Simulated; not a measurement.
# One input on several machines: r2SCAN, a 2×2×1 supercell of K2SnHgSe4 (I-42m), with one vacancy

The runs below are of the program on an Arm Neoverse N1 node (56 of its 64 cores, memory capped at 64 GiB); a node with four NVIDIA GB300 Max-Q cards and 144 Grace (Neoverse V2) cores; a node with four NVIDIA GB200 cards and 144 Grace (Neoverse V2) cores; a node with eight NVIDIA H100 80GB cards and 96 AMD EPYC 7R13 cores; an Intel Xeon 6975P-C node (Granite Rapids, 96 cores, 192 hardware threads, 360 GiB), one at a time and with no other job on the machine; times are wall-clock times from launch to exit. Times and memory are rounded to two significant figures, and ratios are formed from the unrounded values. A row is a single run, so small differences between rows aren't established. System services beside the runs took up to 6 cores (rounded up). Runs with a thread on every core shared the cores with them. Precision is the program's default, which can work at lower precision in parts of a run. Card memory is the largest of readings taken every 0.4 s, so short peaks can be missed, and it isn't given for runs under about 3 s. It shows what a run took, which needn't be the least that it can run in: the program holds more work at once where threads and free memory allow.

Commands are shown without the flags for output files and display.

The PAW files were made with PBE. For this functional the program regenerates the frozen cores at set-up.

```
atoms                                                              : 31
valence electrons                                                  : 455
cell volume                                                        : 968.8 Å³
cutoff (chosen by the program)                                     : 500 eV
k mesh                                                             : 2×2×4
k points solved                                                    : 12
symmetry operations used (translations within a supercell counted) : 1
plane waves at Γ                                                   : 24559
dense FFT grid                                                     : 100×100×50
bands at the start                                                 : 259
spin                                                               : none
first density                                                      : atoms corrected by the program's trained network
```

Input used:

```yaml
crystal:
  lattice:
    - [-8.237692, 8.237692, 7.138506]
    - [8.237692, -8.237692, 7.138506]
    - [4.118846, 4.118846, -3.569253]
  atoms:
    - { symbol: K, position: [0.000000, 0.250000, 0.500000] }
    - { symbol: Sn, position: [0.250000, 0.250000, 0.000000] }
    - { symbol: Hg, position: [0.000000, 0.000000, 0.000000] }
    # ... 27 more atoms, left out here ...
    - { symbol: Se, position: [0.720314, 0.720314, 0.342449] }
kpoints:
  mp_grid: { grid: [2, 2, 4] }
hamiltonian:
  xc: r2scan
scf:
  occupations: { method: gaussian, width: 0.05 }
output: { forces: true, stress: true }
```

```csv
machine share,command,wall time,SCF clock,outside it,CPU time,SCF iterations,threads,the cards share,host memory (GiB),fullest card (GiB)
1 × GB200,dft run input.yaml --backend cuda --devices 1,3.2 s,1.9 s,1.3 s,28 s,11,72,,2.6,24
1 × H100,dft run input.yaml --backend cuda --devices 1,4.9 s,2.7 s,2.2 s,29 s,11,48,,2.2,23
"144 threads, Grace of the GB200 node",dft run input.yaml --backend cpu,11 s,10 s,0.65 s,23 min,11,144,,16,
"144 threads, Grace of the GB300 node",dft run input.yaml --backend cpu,11 s,10 s,0.67 s,23 min,11,144,,16,
4 × H100,dft run input.yaml --backend cuda --devices 4,5.6 s,1.7 s,3.9 s,26 s,11,4×24,k points,3.6,7.6
"56 threads, Neoverse N1",taskset -c 8-63 dft run input.yaml --threads 56 --backend cpu --max-ram 64GiB,32 s,31 s,0.94 s,27 min,11,56,,11,
"96 threads, Xeon 6975P-C",dft run input.yaml --backend cpu,6.8 s,6.2 s,0.64 s,8.5 min,11,96,,15,
```

The SCF clock is the program's own. It runs from the start of the first SCF loop to the final result and holds forces, stress, later SCFs and response steps. Outside it lie start-up, exit and the set-up ahead of the first loop, which depends on the cell and the method.

Threads written as a×b are a pools of b host workers, as the log lists them; the log's own count of threads can differ.

The machines don't compute alike at the default precision: the logs show emulated matrix products on GB200 and GB300, and some doubles held as pairs of floats on GB300.

The runs on cards also kept host threads busy (see the CPU time), so differences between cards can come from their hosts too.

Among these rows the slowest by wall time (56 threads, Neoverse N1) takes 9.9 times as long as the fastest (1 × GB200). Up to 69 % of a wall time lies outside the SCF clock (4 × H100), so the wall times show the speed at the clocked work only in part. On the SCF clock alone the slowest (56 threads, Neoverse N1) takes 18 times as long as the fastest (4 × H100). The fastest takes under 2 s, so this ratio is rough.

Question: How long does the same input take on 1 × GB300 (dft run input.yaml --backend cuda --devices 1)?

Answer: 5.6 s, in 11 SCF iterations, 1.1 times the time on 1 × H100; peak host memory 2.9 GiB, 24 GiB on the fullest card. Of the wall time 4.1 s is on the SCF clock and 1.4 s outside. On the SCF clock alone it is 1.5 times that on 1 × H100 (4.1 s against 2.7 s). The gap on the SCF clock between 1 × GB300 and 1 × GB200 (4.1 s against 1.9 s) wasn't traced.
